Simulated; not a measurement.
KEu3:

```
CELL_PARAMETERS angstrom
5.88504 0.00000 0.00000
0.00000 5.88504 0.00000
0.00000 0.00000 5.88504
ATOMIC_POSITIONS crystal
Eu 0.50000 0.50000 0.00000
Eu 0.50000 0.00000 0.50000
Eu 0.00000 0.50000 0.50000
K 0.00000 0.00000 0.00000
```

The cell comes from a database or a generator and needn't be the stable form of this composition.

```yaml
Program: an electronic-structure code
Task: single point
Functional: PBE
Potentials_or_basis: built-in PAW
Cutoff: "420 eV (not typed: the program's choice for these potentials)"
k_mesh: 5 × 5 × 5
Occupations: fermi-dirac, width 0.05 eV
Spin: collinear spin, ferromagnetic start
Starting_moments: "[7.0, 7.0, 7.0, 0.0] μB"
```

On this cell: pressure -0.3 GPa; largest force zero by symmetry; net moment 22.48 μB per cell; site moments Eu +7.18; K +0.09 μB; band gap on the k mesh none (metal or under the smearing width).

The same run follows on a disturbed copy (atoms moved at random, drawn with an rms of 0.05 Å):

```xyz
4
Lattice="5.8850 0.0000 0.0000 0.0000 5.8850 0.0000 0.0000 0.0000 5.8850" Properties=species:S:1:pos:R:3 pbc="T T T"
Eu    2.9162    2.8549    0.0402
Eu    2.9614    0.0267    2.9300
Eu   -0.0274    2.9579    2.9320
K    -0.0261   -0.0714   -0.0484
```

Question: What changes?

Answer: The energy (extrapolated to zero smearing) moves by +3.2 meV/atom; pressure -0.3 GPa; largest force 0.129 eV/Å; net moment 22.49 μB per cell; site moments Eu +7.16, +7.17; K +0.08 μB; band gap on the k mesh none (metal or under the smearing width).

Forces on the atoms (eV/Å):
```
Eu   0.008  0.108 -0.070
Eu  -0.070 -0.085  0.011
Eu   0.032 -0.072  0.007
K    0.031  0.050  0.052
```

Caveats: spin-orbit coupling is left out, which moves the levels of the heavy elements; without U or exact exchange the f levels are misplaced, which can close gaps and shift moments and volumes.

Cost: of two timed runs behind this (PBE single point; inputs of 4 atoms), the shorter took 16 s of wall time and the longer 2.6 min, on 2 threads of Arm Neoverse V1. Launch command: `dft run input.yaml --threads 2 --pin off --max-ram 5120MiB --backend cpu --events-out ev --progress --plain --runs-dir out`. The hosts were shared, so the times are rough. The program was a development build.
